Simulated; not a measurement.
**BeBH (triplet): correlated methods under varied settings at distance B1–Be2 = 3.362 Å**

What do other methods and options give for BeBH (triplet) at this geometry, and how long do they take?

The runs use an electronic-structure code, Gaussian basis; the settings change from run to run.

23 further runs of the same task are left out: 10 for a known fault of the program, 11 that didn't finish, 2 set aside as unsound or not needed.

### Step 1. The system

The geometry derives from a PBE0/def2-TZVP stationary point (not a proven minimum). One bond is set to the value named and the two fragments are kept rigid.

3 atoms, charge 0, spin multiplicity 3.

Atoms are counted from 1 here; the program's logs count them from 0.

Bond lengths: B1–H3 1.189 Å.

### Step 2. MRCISD+Q(relaxed)(4,5)/cc-pVDZ

Input file in.yaml:

```yaml
crystal:
  periodic: [false, false, false]
  atoms:
    - {symbol: B, position_ang: [0.000000, 0.000000, -0.724202]}
    - {symbol: Be, position_ang: [0.000000, 0.000000, 2.637798]}
    - {symbol: H, position_ang: [0.000000, 0.000000, -1.913597]}
basis:
  gaussian: {orbitals: cc-pVDZ}
magnetization: {spin_polarized: false, initial_magnetization: 2}
correlation: {method: fic_mrcisd_q_relaxed, electrons: outside_noble_gas, active_space: {window: {electrons: 4, orbitals: 5}}}
scf: {lower_state_search: off}
```

Started as:

```bash
dft run in.yaml --threads 1 --pin off --events-out ev --progress --plain --max-ram 2393MiB
```

Standard output, cut to the lines that bear on the results:

```text
Functional definition: HF
  name "HF"
  cite "Fock, Z. Phys. 61, 126 (1930) doi:10.1007/BF01340294"
  parent pbe
[...]
307 factors; integrals over basis functions are off by at most 7.0e-4 eV
[...]
mean field -1079.77633077 eV, -39.6810482570 hartree, gradient 2.3e-6 eV, S^2 2.000000; 0 other end points of the search recorded, 0 dependent functions left out
reference -1079.77633077 eV, -39.6810482570 hartree; 6, 4 occupied and 27, 29 virtual orbitals, 307 factors
state -1080.65146952 eV, -39.7132090129 hartree
contracted CI cycle   1: correlation 0.00000000 eV, 0.0000000000 hartree, residual 9.24e0 eV
contracted CI cycle   2: correlation -1.73294262 eV, -0.0636844665 hartree, residual 1.79e0 eV
contracted CI cycle   3: correlation -1.83221744 eV, -0.0673327491 hartree, residual 9.37e-1 eV
contracted CI cycle   4: correlation -1.86509687 eV, -0.0685410458 hartree, residual 5.50e-1 eV
contracted CI cycle   5: correlation -1.87354012 eV, -0.0688513294 hartree, residual 2.07e-1 eV
contracted CI cycle   6: correlation -1.87468931 eV, -0.0688935615 hartree, residual 7.71e-2 eV
contracted CI cycle   7: correlation -1.87485618 eV, -0.0688996937 hartree, residual 2.71e-2 eV
contracted CI cycle   8: correlation -1.87487983 eV, -0.0689005628 hartree, residual 1.02e-2 eV
contracted CI cycle   9: correlation -1.87488394 eV, -0.0689007139 hartree, residual 4.65e-3 eV
contracted CI cycle  10: correlation -1.87488458 eV, -0.0689007376 hartree, residual 1.80e-3 eV
contracted CI cycle  11: correlation -1.87488467 eV, -0.0689007408 hartree, residual 6.77e-4 eV
state -1080.65146952 eV, -39.7132090129 hartree; corrected -1082.64925160 eV, -39.7866261502 hartree
Total energy: -1082.64925160 eV, -39.7866261502 hartree
Checks for a lower state left out: stability, starts, cluster_reference, orbital_swaps, neighbouring_geometries, increment
```

Run time: 0.9 s. Hardware: 1 thread of Arm Neoverse V1, shared host.

From the report: 48 determinants; active occupations 1.84, 1.00, 1.00, 0.08, 0.08.

### Step 3. MRCISD+Q(relaxed)(2,4)/cc-pVDZ

in.yaml, as its differences from that of step 2:

```diff
@@ -9,3 +9,3 @@
 magnetization: {spin_polarized: false, initial_magnetization: 2}
-correlation: {method: fic_mrcisd_q_relaxed, electrons: outside_noble_gas, active_space: {window: {electrons: 4, orbitals: 5}}}
+correlation: {method: fic_mrcisd_q_relaxed, electrons: outside_noble_gas, active_space: {window: {electrons: 2, orbitals: 4}}}
 scf: {lower_state_search: off}
```

The command is unchanged.

Standard output, cut to the lines that bear on the results:

```text
Functional definition: HF
  name "HF"
  cite "Fock, Z. Phys. 61, 126 (1930) doi:10.1007/BF01340294"
  parent pbe
[...]
307 factors; integrals over basis functions are off by at most 7.0e-4 eV
[...]
mean field -1079.77633077 eV, -39.6810482570 hartree, gradient 2.3e-6 eV, S^2 2.000000; 0 other end points of the search recorded, 0 dependent functions left out
reference -1079.77633077 eV, -39.6810482570 hartree; 6, 4 occupied and 27, 29 virtual orbitals, 307 factors
state -1079.86480088 eV, -39.6842994737 hartree
contracted CI cycle   1: correlation 0.00000000 eV, 0.0000000000 hartree, residual 9.82e0 eV
contracted CI cycle   2: correlation -2.37003008 eV, -0.0870969990 hartree, residual 2.20e0 eV
contracted CI cycle   3: correlation -2.53606807 eV, -0.0931987825 hartree, residual 8.30e-1 eV
contracted CI cycle   4: correlation -2.55507695 eV, -0.0938973460 hartree, residual 2.65e-1 eV
contracted CI cycle   5: correlation -2.55709233 eV, -0.0939714098 hartree, residual 9.08e-2 eV
contracted CI cycle   6: correlation -2.55744889 eV, -0.0939845132 hartree, residual 4.66e-2 eV
contracted CI cycle   7: correlation -2.55754015 eV, -0.0939878668 hartree, residual 2.29e-2 eV
contracted CI cycle   8: correlation -2.55755601 eV, -0.0939884497 hartree, residual 1.01e-2 eV
contracted CI cycle   9: correlation -2.55755894 eV, -0.0939885576 hartree, residual 4.29e-3 eV
contracted CI cycle  10: correlation -2.55755950 eV, -0.0939885779 hartree, residual 1.84e-3 eV
contracted CI cycle  11: correlation -2.55755960 eV, -0.0939885816 hartree, residual 7.53e-4 eV
contracted CI cycle  12: correlation -2.55755961 eV, -0.0939885822 hartree, residual 2.73e-4 eV
state -1079.86480088 eV, -39.6842994737 hartree; corrected -1082.73448164 eV, -39.7897582965 hartree
Total energy: -1082.73448164 eV, -39.7897582965 hartree
Checks for a lower state left out: stability, starts, cluster_reference, orbital_swaps, neighbouring_geometries, increment
```

It took 0.63 s on 1 thread of Arm Neoverse V1, shared host.

From the report: 8 determinants; active occupations 1.00, 1.00, 0.00, 0.00.

### Step 4. CCSD on UHF/6-31++G**

Input file in.yaml:

```yaml
crystal:
  periodic: [false, false, false]
  atoms:
    - {symbol: B, position_ang: [0.000000, 0.000000, -0.724202]}
    - {symbol: Be, position_ang: [0.000000, 0.000000, 2.637798]}
    - {symbol: H, position_ang: [0.000000, 0.000000, -1.913597]}
basis:
  gaussian: {orbitals: "6-31++G**"}
magnetization: {spin_polarized: true, initial_magnetization: 2}
correlation: {method: ccsd, electrons: outside_noble_gas}
output: {forces: true}
```

Launched as before.

Standard output, cut to the lines that bear on the results:

```text
Functional definition: HF
  name "HF"
  cite "Fock, Z. Phys. 61, 126 (1930) doi:10.1007/BF01340294"
  parent pbe
[...]
380 factors; integrals over basis functions are off by at most 1.5e-3 eV
[...]
mean field -1079.83667681 eV, -39.6832659333 hartree, gradient 1.6e-6 eV, S^2 2.238843; 15 other end points of the search recorded, 0 dependent functions left out
determinant -1079.83667681 eV, -39.6832659333 hartree, with singles and doubles -1082.48805212 eV, -39.7807021788 hartree
determinant -1078.70230683 eV, -39.6415786053 hartree, with singles and doubles -1081.18671079 eV, -39.7328787668 hartree
determinant -1078.02263955 eV, -39.6166012934 hartree, with singles and doubles -1080.57564638 eV, -39.7104225641 hartree
determinant -1076.96353174 eV, -39.5776797995 hartree, with singles and doubles -1079.27991926 eV, -39.6628054706 hartree
[...]
determinant -1076.58242269 eV, -39.5636743001 hartree, with singles and doubles -1079.35170240 eV, -39.6654434524 hartree
2 core orbitals not correlated: weight in the atoms' cores, before any rotation towards them, 1.000 or more for the frozen orbitals, at most 0.000 for the correlated occupied ones
reference -1079.83667681 eV, -39.6832659333 hartree; 4, 2 occupied and 38, 40 virtual orbitals, 380 factors
second order -1.66096323 eV of doubles, -0.00000000 eV of singles
cycle   1  -2.59270166 eV  change   -1.3e-1 eV  update   3.0e-2
[...]
cycle  20  -2.62236129 eV  change    1.0e-7 eV  update   1.5e-7
[...]
Total energy: -1082.45903810 eV, -39.7796359331 hartree
Atom 0 at     0.000000     0.000000    -0.724202 Å, force     0.000000    -0.000000     0.080533 eV/Å
Atom 1 at     0.000000     0.000000     2.637798 Å, force     0.000000    -0.000000    -0.113456 eV/Å
Atom 2 at     0.000000     0.000000    -1.913597 Å, force     0.000000     0.000000     0.032924 eV/Å
Dipole moment:    -0.000000    -0.000000    -0.008627 e Å
```

Wall time 2.8 s (1 thread of Arm Neoverse V1, shared host).

From the report: ⟨S²⟩ of the determinant 2.239 (pure triplet: 2.00); correlation -2.6224 eV; T1 0.071; largest double amplitude 0.10.

### Step 5. CASCI(4,4)/cc-pVDZ

Input file in.yaml:

```yaml
crystal:
  periodic: [false, false, false]
  atoms:
    - {symbol: B, position_ang: [0.000000, 0.000000, -0.724202]}
    - {symbol: Be, position_ang: [0.000000, 0.000000, 2.637798]}
    - {symbol: H, position_ang: [0.000000, 0.000000, -1.913597]}
basis:
  gaussian: {orbitals: cc-pVDZ}
magnetization: {spin_polarized: false, initial_magnetization: 2}
correlation: {active_space: {window: {electrons: 4, orbitals: 4}, fixed_orbitals: true}}
```

The command is unchanged.

Standard output:

```text
Functional definition: HF
  name "HF"
  cite "Fock, Z. Phys. 61, 126 (1930) doi:10.1007/BF01340294"
  parent pbe
  exchange = exact_x
  correlation = 0
307 factors; integrals over basis functions are off by at most 7.0e-4 eV
mean field evaluation 1: about -1078.4538 eV, gradient 7.1e0 eV
mean field evaluation 2: about -1078.4551 eV, gradient 7.1e0 eV
mean field evaluation 4: about -1079.7485 eV, gradient 1.3e0 eV
mean field evaluation 8: about -1079.7758 eV, gradient 1.8e-1 eV
mean field evaluation 16: about -1079.7748 eV, gradient 4.4e-1 eV
mean field evaluation 32: about -1076.6613 eV, gradient 4.5e0 eV
mean field evaluation 64: about -1074.5445 eV, gradient 5.2e0 eV
mean field -1079.77633077 eV, -39.6810482570 hartree, gradient 2.3e-6 eV, S^2 2.000000; 5 other end points of the search recorded, 0 dependent functions left out
reference -1079.77633077 eV, -39.6810482570 hartree; 6, 4 occupied and 27, 29 virtual orbitals, 307 factors
state -1079.85083832 eV, -39.6837863592 hartree
Total energy: -1079.85083832 eV, -39.6837863592 hartree
```

Wall time 0.24 s (1 thread of Arm Neoverse V1, shared host).

From the report: 8 determinants; active occupations 1.99, 1.00, 1.00, 0.01.

### Step 6. CASSCF(2,10)/cc-pVDZ

in.yaml, as its differences from that of step 5:

```diff
@@ -9,2 +9,3 @@
 magnetization: {spin_polarized: false, initial_magnetization: 2}
-correlation: {active_space: {window: {electrons: 4, orbitals: 4}, fixed_orbitals: true}}
+correlation: {active_space: {window: {electrons: 2, orbitals: 10}}}
+accuracy: high
```

Launched as before.

Standard output:

```text
Functional definition: HF
  name "HF"
  cite "Fock, Z. Phys. 61, 126 (1930) doi:10.1007/BF01340294"
  parent pbe
  exchange = exact_x
  correlation = 0
623 factors; integrals over basis functions are off by at most 3.2e-9 eV
mean field evaluation 1: about -1078.4538 eV, gradient 7.1e0 eV
mean field evaluation 2: about -1078.4552 eV, gradient 7.1e0 eV
mean field evaluation 4: about -1079.7485 eV, gradient 1.3e0 eV
mean field evaluation 8: about -1079.7758 eV, gradient 1.8e-1 eV
mean field evaluation 16: about -1078.8057 eV, gradient 4.7e0 eV
mean field evaluation 32: about -1079.7763 eV, gradient 9.0e-5 eV
mean field evaluation 64: about -1078.2259 eV, gradient 2.1e0 eV
mean field -1079.77633452 eV, -39.6810483949 hartree, gradient 6.2e-9 eV, S^2 2.000000; 5 other end points of the search recorded, 0 dependent functions left out
reference -1079.77633452 eV, -39.6810483949 hartree; 6, 4 occupied and 27, 29 virtual orbitals, 623 factors
state -1079.93443409 eV, -39.6868584470 hartree
Total energy: -1079.93443409 eV, -39.6868584470 hartree
```

It took 4 s on 1 thread of Arm Neoverse V1, shared host.

From the report: 100 determinants; active occupations 1.00, 1.00, 0.00, 0.00, 0.00, 0.00, 0.00, 0.00, 0.00, 0.00.

### Step 7. CCSDT on UHF/cc-pVDZ

Input file in.yaml:

```yaml
crystal:
  periodic: [false, false, false]
  atoms:
    - {symbol: B, position_ang: [0.000000, 0.000000, -0.724202]}
    - {symbol: Be, position_ang: [0.000000, 0.000000, 2.637798]}
    - {symbol: H, position_ang: [0.000000, 0.000000, -1.913597]}
basis:
  gaussian: {orbitals: cc-pVDZ}
magnetization: {spin_polarized: true, initial_magnetization: 2}
correlation: {method: ccsdt, electrons: outside_noble_gas, diis_vectors: 1}
```

The command is unchanged.

Standard output, cut to the lines that bear on the results:

```text
Functional definition: HF
  name "HF"
  cite "Fock, Z. Phys. 61, 126 (1930) doi:10.1007/BF01340294"
  parent pbe
[...]
571 factors; integrals over basis functions are off by at most 2.1e-7 eV
[...]
mean field -1079.92867990 eV, -39.6866469842 hartree, gradient 5.5e-6 eV, S^2 2.232369; 21 other end points of the search recorded, 0 dependent functions left out
determinant -1079.92867990 eV, -39.6866469842 hartree, with singles and doubles -1082.58038798 eV, -39.7840954589 hartree
determinant -1078.90602074 eV, -39.6490649535 hartree, with singles and doubles -1081.29252359 eV, -39.7367673155 hartree
determinant -1078.79151026 eV, -39.6448567708 hartree, with singles and doubles -1081.31883967 eV, -39.7377344135 hartree
determinant -1078.09643612 eV, -39.6193132675 hartree, with singles and doubles -1080.69970802 eV, -39.7149817452 hartree
[...]
determinant -1076.70190165 eV, -39.5680650708 hartree, with singles and doubles -1080.03066322 eV, -39.6903948022 hartree
determinant -1076.67207685 eV, -39.5669690296 hartree, with singles and doubles -1079.47443814 eV, -39.6699539075 hartree
determinant -1076.57527978 eV, -39.5634118031 hartree, with singles and doubles -1078.88404844 eV, -39.6482574861 hartree
determinant -1076.57089307 eV, -39.5632505945 hartree, with singles and doubles -1079.82591428 eV, -39.6828704176 hartree
2 core orbitals not correlated: weight in the atoms' cores, before any rotation towards them, 1.000 or more for the frozen orbitals, at most 0.000 for the correlated occupied ones
reference -1079.92867990 eV, -39.6866469842 hartree; 4, 2 occupied and 27, 29 virtual orbitals, 571 factors
second order -1.66075355 eV of doubles, -0.00000000 eV of singles
cycle   1  -2.13532397 eV  change   -4.7e-1 eV  update   8.5e-2
[...]
cycle   6  -2.70519104 eV  change   -2.7e-8 eV  update   7.2e-7
Total energy: -1082.63387093 eV, -39.7860609213 hartree
```

Wall time 12 s (1 thread of Arm Neoverse V1, shared host).

From the report: ⟨S²⟩ of the determinant 2.232 (pure triplet: 2.00); correlation -2.7052 eV; T1 0.069; largest double amplitude 0.15.

### Step 8. The runs in one table

Where basis and cores are those of an earlier FCI/cc-pVDZ run (-1082.6353 eV), and the state is the same kind, the miss against it is given.

```
                         level         correlated  functions  energy (eV)  from FCI (meV)    time
MRCISD+Q(relaxed)(4,5)/cc-pVDZ  outside noble gas         33   -1082.6493           -13.9   0.9 s
MRCISD+Q(relaxed)(2,4)/cc-pVDZ  outside noble gas         33   -1082.7345           -99.2  0.63 s
         CCSD on UHF/6-31++G**  outside noble gas         44   -1082.4590                   2.8 s
            CASCI(4,4)/cc-pVDZ                            33   -1079.8508          2784.5  0.24 s
          CASSCF(2,10)/cc-pVDZ                            33   -1079.9344          2700.9     4 s
          CCSDT on UHF/cc-pVDZ  outside noble gas         33   -1082.6339             1.4    12 s
```

### Step 9. What came out

| quantity | value |
| --- | --- |
| runs | 6 |
| quickest | CASCI(4,4)/cc-pVDZ, 0.24 s |
| slowest | CCSDT on UHF/cc-pVDZ, 12 s |

In words: Total energies in different bases, with other cores or another treatment of relativity can't be set against each other. CCSDT on UHF/cc-pVDZ took 50 times as long as CASCI(4,4)/cc-pVDZ; the jobs differ in more than the method. Among the correlated runs with a miss given, it spans -99 to +1 meV. Hartree-Fock, CASSCF and CASCI lack dynamic correlation by design.
